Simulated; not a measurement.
**Y2C: response to strain**

Aim: deform Y2C (equal xx and yy strain of +1 %) and compute stress, forces and field gradients with LAPW, PAW and all-electron datasets made for the crystal.

Method: DFT PBEsol, scalar-relativistic.

### Step 1. Starting point

Symmetry: R-3m, No. 166, trigonal system. The conventional cell has a = 3.625 Å, b = 3.625 Å, c = 17.964 Å, α = 90.00°, β = 90.00°, γ = 120.00°. Y (site symmetry 3m) is surrounded by 3 C at 2.49 Å. C (site symmetry -3m) has 6 Y at 2.49 Å in its first shell of neighbours.

As a file:

```
CELL_PARAMETERS angstrom
1.81242 1.04640 5.98800
-1.81242 1.04640 5.98800
0.00000 -2.09280 5.98800
ATOMIC_POSITIONS crystal
Y 0.25793 0.25793 0.25793
Y 0.74207 0.74207 0.74207
C 0.00000 0.00000 0.00000
```

Atoms are numbered in the order of the input: Y1, Y2, C3.

### Step 2. After the deformation

Space group R-3m before, R-3m after.

### Step 3. Full-potential LAPW

The input, input.yaml:

```yaml
crystal:
  lattice:
    - [1.8305434293, 1.0568647416, 5.988]
    - [-1.8305434293, 1.0568647416, 5.988]
    - [0.0, -2.1137294833, 5.988]
  atoms:
    - { symbol: "Y", position: [0.25793, 0.25793, 0.25793] }
    - { symbol: "Y", position: [0.74207, 0.74207, 0.74207] }
    - { symbol: C, position: [0.0, 0.0, 0.0] }
kpoints:
  mp_grid: { grid: [11, 11, 11] }
  band_path:
    path:
      - [0.0, 0.0, 0.0]
      - [0.5, 0.5, 0.5]
      - [0.8125658449, 0.1874341551, 0.5]
      - [0.5, -0.1874341551, 0.1874341551]
      - [0.5, 0.0, 0.0]
      - [0.0, 0.0, 0.0]
      - [0.3437170775, -0.3437170775, 0.0]
      - [0.6562829225, 0.0, 0.3437170775]
      - [0.5, 0.0, 0.5]
    npoints: 5
scf:
  occupations: { method: fermi_dirac, width: 0.05 }
hamiltonian:
  xc: pbesol
  pseudopotentials: { kind: all_electron, lapw: { basis_error: 0.001 } }
output:
  forces: true
  stress: true
  eigenvalues: true
```

Command:

```
$ dft run input.yaml --threads 1 --pin off --max-ram 4096MiB --backend cpu --events-out ev --progress --plain --runs-dir out
```

Output (excerpt; [...] marks lines left out):

```text
LAPW: plane waves up to 7.593 Å⁻¹, error target 1.0e-3 eV per atom; small_component_spin mean_spin; C in spheres of 1.133 Å, 6 of its electrons in bands, Dirac shells []; Y in spheres of 1.378 Å, 29 of its electrons in bands, Dirac shells []
[...]
Pseudopotentials: kind: all_electron
Pseudopotential: Y, LAPW, valence charge 29, Koelling and Harmon's equation, gaussian nucleus
Pseudopotential: C, LAPW, valence charge 6, Koelling and Harmon's equation, gaussian nucleus
Functional definition: PBEsol
[...]
Crystal: 3 atoms, lattice volume = 69.508 Å³
Basis set: ecut = 219.63383869363074 eV, 525 PW (Γ), FFT grids on a1−a3, a2−a3, a3, exchange–correlation at level 2
Bands: 39, of which v1, the nominal top of the filled ones, is band 32 counted from 1 (31 counted from 0)
Symmetry: 12 space group operations
Space group: R-3m (ITA 166), of the structure as read, at distance tolerance 4.1e-5 Å
k-points: 146 of 1331
[...]
SCF iter   1: F=—  HF=-185169.004533 eV  |F-HF|=—  |Δ(HF+E_count)|=         —  Δρ=8.19e-2  dr2=1.52e1  ethr=2.38e-2  ⟨swp⟩=2.0  Hψ=31296  notcnv=0
[...]
the basis was enlarged: its passes take 698.7 KiB over the memory plan, 1 of 1 planned eigensolver slots
[...]
SCF iter  11: F=-185165.009715 eV  HF=-185165.009715 eV  |F-HF|=6.37e-9  |Δ(HF+E_count)|=   2.45e-8  Δρ=3.44e-6  dr2=1.21e-8  ethr=3.83e-10  ⟨swp⟩=2.6  Hψ=17718  notcnv=0
[...]
NSCF: frozen V_eff on 41 k-points
SCF converged after 11 iterations
Free energy (F): -185165.009715 eV
[...]
E sigma→0 (E₀):  -185164.996447 eV
Entropy (-TS):   -0.026535 eV (-8.845 meV/atom)
Fermi energy:    10.729857 eV
[...]
--- Forces (eV/Å), atoms counted from 1 ---
  atom   1  Y      0.00000000    -0.00000000     0.60818453
  atom   2  Y      0.00000000     0.00000000    -0.60818453
  atom   3  C      0.00000000     0.00000000     0.00000000
[...]
--- Stress (GPa, compression-positive) ---
       -5.351752       0.000000       0.000000
        0.000000      -5.351752      -0.000000
        0.000000      -0.000000      -2.167953
  P = ⅓ Tr σ = -4.2905 GPa (-42.905 kbar)
--- Band table (eV; the first three rows and the last of 146) ---
[...]
```

Run time: 85 s. Hardware: 1 thread of Arm Neoverse V1, shared host; peak memory 0.63 GiB.

In short: pressure -4.29 GPa; no gap; largest force 0.608 eV/Å.

### Step 4. Frozen-core PAW

The input, input.yaml:

```yaml
crystal:
  lattice:
    - [1.8305434293, 1.0568647416, 5.988]
    - [-1.8305434293, 1.0568647416, 5.988]
    - [0.0, -2.1137294833, 5.988]
  atoms:
    - { symbol: "Y", position: [0.25793, 0.25793, 0.25793] }
    - { symbol: "Y", position: [0.74207, 0.74207, 0.74207] }
    - { symbol: C, position: [0.0, 0.0, 0.0] }
kpoints:
  mp_grid: { grid: [11, 11, 11] }
scf:
  occupations: { method: fermi_dirac, width: 0.05 }
hamiltonian:
  xc: pbesol
  pseudopotentials: { kind: paw }
output:
  forces: true
  stress: true
  eigenvalues: true
  efg: { contact_densities: true }
```

Command:

```
$ dft run input.yaml --threads 1 --pin off --max-ram 4096MiB --backend cpu --events-out ev --progress --plain --runs-dir out
```

Output:

```text
basis.fft_grid_basis auto: the FFT boxes are laid along the combinations [[1, 0, -1], [0, 1, -1], [0, 0, 1]] of the cell's own vectors, 3.661, 3.661 and 6.350 Å long. The dense box has 25×25×45 points. Along the cell's own vectors, as sized, it would have 45×45×45, 3.24 times as many. Of the 12 symmetry operations that the crystal satisfies within crystal.symmetry.tolerance (time reversal apart; of a slab, those that keep its plane) the dense box along the cell's own vectors carries 12, and the one as laid loses 8 of those. basis.fft_grid_basis: typed keeps the cell's own vectors: state it where this run's energies or levels are differenced outside the engine with another run's, or held beside a run that keeps those vectors.
Y: output.efg is read without spin–orbit coupling, which moves field gradients at and beside such atoms by some per cent and up to a factor of two; PAW files take it under magnetization.noncollinear and magnetization.spin_orbit
Engine: dft
Pseudopotentials: kind: paw
Pseudopotential: Y, paw, valence charge 11, recommended cutoff 420 eV (normal)
Pseudopotential: C, paw, valence charge 4, recommended cutoff 420 eV (normal)
[... 1 set-up line as earlier in the session ...]
  exchange = pbesol_x
  correlation = pbesol_c
Crystal: 3 atoms, lattice volume = 69.508 Å³
Basis set: ecut = 420 eV, 1359 PW (Γ), FFT grids on a1−a3, a2−a3, a3, exchange–correlation on 50×50×90 points (8 copies of the dense FFT grid, shifted against one another)
Bands: 17, of which v1, the nominal top of the filled ones, is band 13 counted from 1 (12 counted from 0)
[... 2 set-up lines as earlier in the session ...]
k-points: 146 of 1331
Non-local potential: Y, projectors of the file, l = 0: 3, l = 1: 2, l = 2: 2, l = 3: 1
Non-local potential: C, projectors of the file, l = 0: 2, l = 1: 2, l = 2: 1
PAW form: soft (Blöchl's): semilocal exchange-correlation on the pseudo side does not see the compensation charge
PAW frozen core: Y, regenerated for the run's functional, and the local potential with it (the file was generated under x = pbe(κ = 0.804, μ = 0.2195149727645171), c = pbe(β = 0.06672455060314922))
PAW frozen core: C, regenerated for the run's functional, and the local potential with it (the file was generated under x = pbe(κ = 0.804, μ = 0.2195149727645171), c = pbe(β = 0.06672455060314922))
PAW one-centre angular grid: Y, 590 points (default); XC on 64 Gauss nodes
PAW one-centre angular grid: C, 110 points (default); XC on 64 Gauss nodes
Initial density: superposition of atomic densities (neutral atoms: chi_scale 0, normalization atom), corrected by the library's trained network
Initial wavefunctions: pseudopotential atomic-orbital guess
Functional: x = pbesol(κ = 0.804, μ = 0.12345679012345678), c = pbesol(β = 0.046)
SCF iter   1: F=—  HF=-7837.759180 eV  |F-HF|=—  |Δ(HF+E_count)|=         —  Δρ=6.49e-3  dr2=4.35e-2  ethr=1.77e-3  ⟨swp⟩=4.7  Hψ=11146  notcnv=0
preconditioner: auto → Kerker (q_TF=auto, 2.316 Å⁻¹)  [metal: Δε(μ)=0.010 eV  Ē_g=4.876 eV  σ=0.050 eV  W_gap=0.05  n_scr=16 (ndim 8)  ℏωp=14.1 eV  f_vac=0.000  D(μ)=3.49/eV (n_scr^D=28)]
SCF iter   2: F=—  HF=-7837.749294 eV  |F-HF|=—  |Δ(HF+E_count)|=   9.89e-3  Δρ=1.35e-3  dr2=1.10e-3  ethr=1.67e-4  ⟨swp⟩=1.9  Hψ=4330  notcnv=0
SCF iter   3: F=—  HF=-7837.749440 eV  |F-HF|=—  |Δ(HF+E_count)|=   1.47e-4  Δρ=7.31e-4  dr2=4.00e-4  ethr=4.22e-6  ⟨swp⟩=1.9  Hψ=2745  notcnv=0
SCF iter   4: F=—  HF=-7837.749471 eV  |F-HF|=—  |Δ(HF+E_count)|=   3.04e-5  Δρ=1.09e-4  dr2=1.39e-5  ethr=1.54e-6  ⟨swp⟩=2.8  Hψ=4126  notcnv=0
SCF iter   5: F=—  HF=-7837.749469 eV  |F-HF|=—  |Δ(HF+E_count)|=   1.77e-6  Δρ=2.50e-5  dr2=9.90e-7  ethr=5.35e-8  ⟨swp⟩=2.2  Hψ=3404  notcnv=0
SCF iter   6: F=-7837.749469 eV  HF=-7837.749469 eV  |F-HF|=1.65e-8  |Δ(HF+E_count)|=   1.29e-7  Δρ=7.92e-6  dr2=4.87e-8  ethr=3.85e-10  ⟨swp⟩=5.1  Hψ=10900  notcnv=0
SCF 1 converged in 6 iterations: F = -7837.749469 eV  dr2 = 4.87e-8
SCF converged after 6 iterations
Free energy (F): -7837.749469 eV
Harris-Foulkes:  -7837.749469 eV  (|F-HF|=1.65e-8)
Internal energy: -7837.722933 eV  (E = F + TS)
E sigma→0 (E₀):  -7837.736201 eV
Entropy (-TS):   -0.026536 eV (-8.845 meV/atom)
Fermi energy:    9.323591 eV
--- Per-component energies (eV) ---
  E_band       = -218.009964
  E_kinetic    = 694.762444
  E_local      = -1393.264096  (includes V_loc(G=0)·N_el)
  E_nonlocal   = 129.045852
  E_hartree    = 460.757893
  E_xc         = -390.795897
  E_vxc        = -455.219419  (∫ρ·V_xc dr)
  E_paw        = -5641.288480  (= ΣΔE_a)
  E_vpaw       = -114.849594  (= ΣTr[D̂ρ^β])
  E_aug_tail   = 0.000010  (compensation charges beyond the density's cutoff)
  E_ewald      = -1697.259305
  E_core_change = 0.318646  (= ΣΔE_core)
  E_smearing   = -0.026536  (= −TS)
  E_closure    = 0.000000  (closes the sum)
  Σ components = -7837.749469   (vs F -7837.749469, Δ=0.00e0)
--- Forces (eV/Å), atoms counted from 1 ---
  atom   1  Y      0.00000000    -0.00000000     0.60931196
  atom   2  Y      0.00000000     0.00000000    -0.60931196
  atom   3  C      0.00000000     0.00000000     0.00000000
  max |Σ_I F_I| component: 1.11e-16 eV/Å
--- Stress (GPa, compression-positive) ---
       -5.359623       0.000000       0.000000
        0.000000      -5.359623      -0.000000
        0.000000      -0.000000      -2.179487
  P = ⅓ Tr σ = -4.2996 GPa (-42.996 kbar)
--- PAW observables at the nuclei: V_zz in 10²¹ V/m², potentials from the cell's mean, atoms counted from 1 ---
  atom   1  Y  V_zz =    -1.160257   η = 0.0000   by run symmetry: allowed
            electrostatic potential = -5715.171811 V   contact ρ = 443155.941748 e/Å³
  atom   2  Y  V_zz =    -1.160257   η = 0.0000   by run symmetry: allowed
            electrostatic potential = -5715.171811 V   contact ρ = 443155.941748 e/Å³
  atom   3  C  V_zz =    +0.715125   η = 0.0000   by run symmetry: allowed
            electrostatic potential = -417.646287 V   contact ρ = 862.748678 e/Å³
--- Band table (eV; the first three rows and the last of 146) ---
  k-point 0: bands = ["-32.6168", "-32.5468", "-12.9836", "-12.4885", "-12.4885", "-12.4148", "-12.4148", "-12.3890", "0.2593", "6.0916", "7.4654", "8.0858", "8.0858", "11.3930", "11.3930", "11.6589", "13.2259"]
  k-point 1: bands = ["-32.6126", "-32.5453", "-12.9695", "-12.5249", "-12.4977", "-12.4473", "-12.4206", "-12.3917", "0.3279", "6.2341", "7.1732", "8.1191", "8.3565", "11.1332", "11.4920", "11.7289", "12.4172"]
  k-point 2: bands = ["-32.6010", "-32.5415", "-12.9320", "-12.6174", "-12.5298", "-12.5220", "-12.4364", "-12.4059", "0.4999", "6.6247", "6.8284", "8.1922", "8.6118", "10.5700", "11.5738", "11.7678", "11.9478"]
  k-point 145: bands = ["-32.6017", "-32.5563", "-12.8498", "-12.5661", "-12.4886", "-12.4833", "-12.4465", "-12.4300", "0.4457", "5.6205", "7.9461", "8.1806", "8.8383", "10.4418", "11.1852", "11.8022", "12.5083"]
```

It took 9.8 s on 1 thread of Arm Neoverse V1, shared host; peak memory 0.43 GiB.

Read from it: pressure -4.30 GPa; no gap; largest force 0.609 eV/Å; Vzz Y1 -1.16 (η = 0.00), C3 0.72 (η = 0.00) (10²¹ V/m²).

### Step 5. All-electron PAW on datasets made for the crystal

Changes to input.yaml since step 4:

```diff
@@ -15,3 +15,3 @@
   xc: pbesol
-  pseudopotentials: { kind: paw }
+  pseudopotentials: { kind: all_electron, datasets: crystal }
 output:
```

Command:

```
$ dft run input.yaml --threads 1 --pin off --max-ram 4096MiB --backend cpu --events-out ev --progress --plain --runs-dir out
```

Output (excerpt; [...] marks lines left out):

```text
[...]
band count auto-derived: 25 (N_el = 26.0; filled up to band 13; 17 by the electrons, moments and atoms)
Y: output.efg is read without spin–orbit coupling, which moves field gradients at and beside such atoms by some per cent and up to a factor of two; PAW files take it under magnetization.noncollinear and magnetization.spin_orbit
[...]
[... 1 set-up line as earlier in the session ...]
Pseudopotential: Y, paw, valence charge 11, recommended cutoff 220 eV (normal), Koelling and Harmon's equation, gaussian nucleus
Pseudopotential: C, paw, valence charge 4, recommended cutoff 220 eV (normal), Koelling and Harmon's equation, gaussian nucleus
[... 1 set-up line as earlier in the session ...]
[...]
Crystal: 3 atoms, lattice volume = 69.508 Å³
Basis set: ecut = 220 eV, 525 PW (Γ), FFT grids on a1−a3, a2−a3, a3, exchange–correlation on 36×36×64 points (8 copies of the dense FFT grid, shifted against one another)
[...]
  atom   2  Y      0.00000000     0.00000000    -0.60814074
  atom   3  C     -0.00000000     0.00000000    -0.00000000
[...]
--- Stress (GPa, compression-positive) ---
       -5.353363       0.000000       0.000000
        0.000000      -5.353363      -0.000000
        0.000000      -0.000000      -2.169314
  P = ⅓ Tr σ = -4.2920 GPa (-42.920 kbar)
--- PAW observables at the nuclei: V_zz in 10²¹ V/m², potentials from the cell's mean, atoms counted from 1 ---
  atom   1  Y  V_zz =    -1.148095   η = 0.0000   by run symmetry: allowed
            electrostatic potential = -5713.235557 V   contact ρ = 443220.759927 e/Å³
  atom   2  Y  V_zz =    -1.148095   η = 0.0000   by run symmetry: allowed
            electrostatic potential = -5713.235557 V   contact ρ = 443220.759927 e/Å³
  atom   3  C  V_zz =    +0.715721   η = 0.0000   by run symmetry: allowed
            electrostatic potential = -416.931018 V   contact ρ = 862.893998 e/Å³
--- Band table (eV; the first three rows and the last of 146) ---
[... band rows left out ...]
[...]
```

It took 31 s on 1 thread of Arm Neoverse V1, shared host; peak memory 0.72 GiB.

In short: pressure -4.29 GPa; no gap; largest force 0.608 eV/Å; Vzz Y1 -1.15 (η = 0.00), C3 0.72 (η = 0.00) (10²¹ V/m²).

### Step 6. Side by side

Stress (GPa, compression positive):

| method | xx | yy | zz | yz | xz | xy |
| --- | --- | --- | --- | --- | --- | --- |
| LAPW | -5.35 | -5.35 | -2.17 | 0.00 | 0.00 | 0.00 |
| PAW | -5.36 | -5.36 | -2.18 | 0.00 | 0.00 | 0.00 |
| crystal datasets | -5.35 | -5.35 | -2.17 | 0.00 | 0.00 | 0.00 |

Forces (eV/Å):

| atom | LAPW x | LAPW y | LAPW z | PAW x | PAW y | PAW z | crystal datasets x | crystal datasets y | crystal datasets z |
| --- | --- | --- | --- | --- | --- | --- | --- | --- | --- |
| Y1 | 0.000 | 0.000 | 0.608 | 0.000 | 0.000 | 0.609 | 0.000 | 0.000 | 0.608 |
| Y2 | 0.000 | 0.000 | -0.608 | 0.000 | 0.000 | -0.609 | 0.000 | 0.000 | -0.608 |
| C3 | 0.000 | 0.000 | 0.000 | 0.000 | 0.000 | 0.000 | 0.000 | 0.000 | 0.000 |

```
          method  pressure (GPa)  largest force (eV/Å)  Vzz Y1 (10²¹ V/m²)  Vzz C3 (10²¹ V/m²)  SCF cycles, by the record's count
            LAPW           -4.29                 0.608                   –                   –                                 11
             PAW           -4.30                 0.609               -1.16                0.72                                  6
crystal datasets           -4.29                 0.608               -1.15                0.72                                  9
```

### Step 7. Summary of results

| quantity | value |
| --- | --- |
| pressure | LAPW -4.29, PAW -4.30, crystal datasets -4.29 GPa |
| largest shear or deviatoric stress (LAPW) | 2.12 GPa |

What this shows: The largest part of the stress beyond the pressure is 2.12 GPa in size, in the zz component; the atoms are carried along and not relaxed. No run of the undeformed cell stands beside it, so pressure and stress hold what the given cell had before the change, as far as its symmetry allows. PAW: stress within 0.02 GPa of LAPW, forces within 2 meV/Å. Crystal datasets: stress within 0.01 GPa of LAPW, forces within 1 meV/Å.
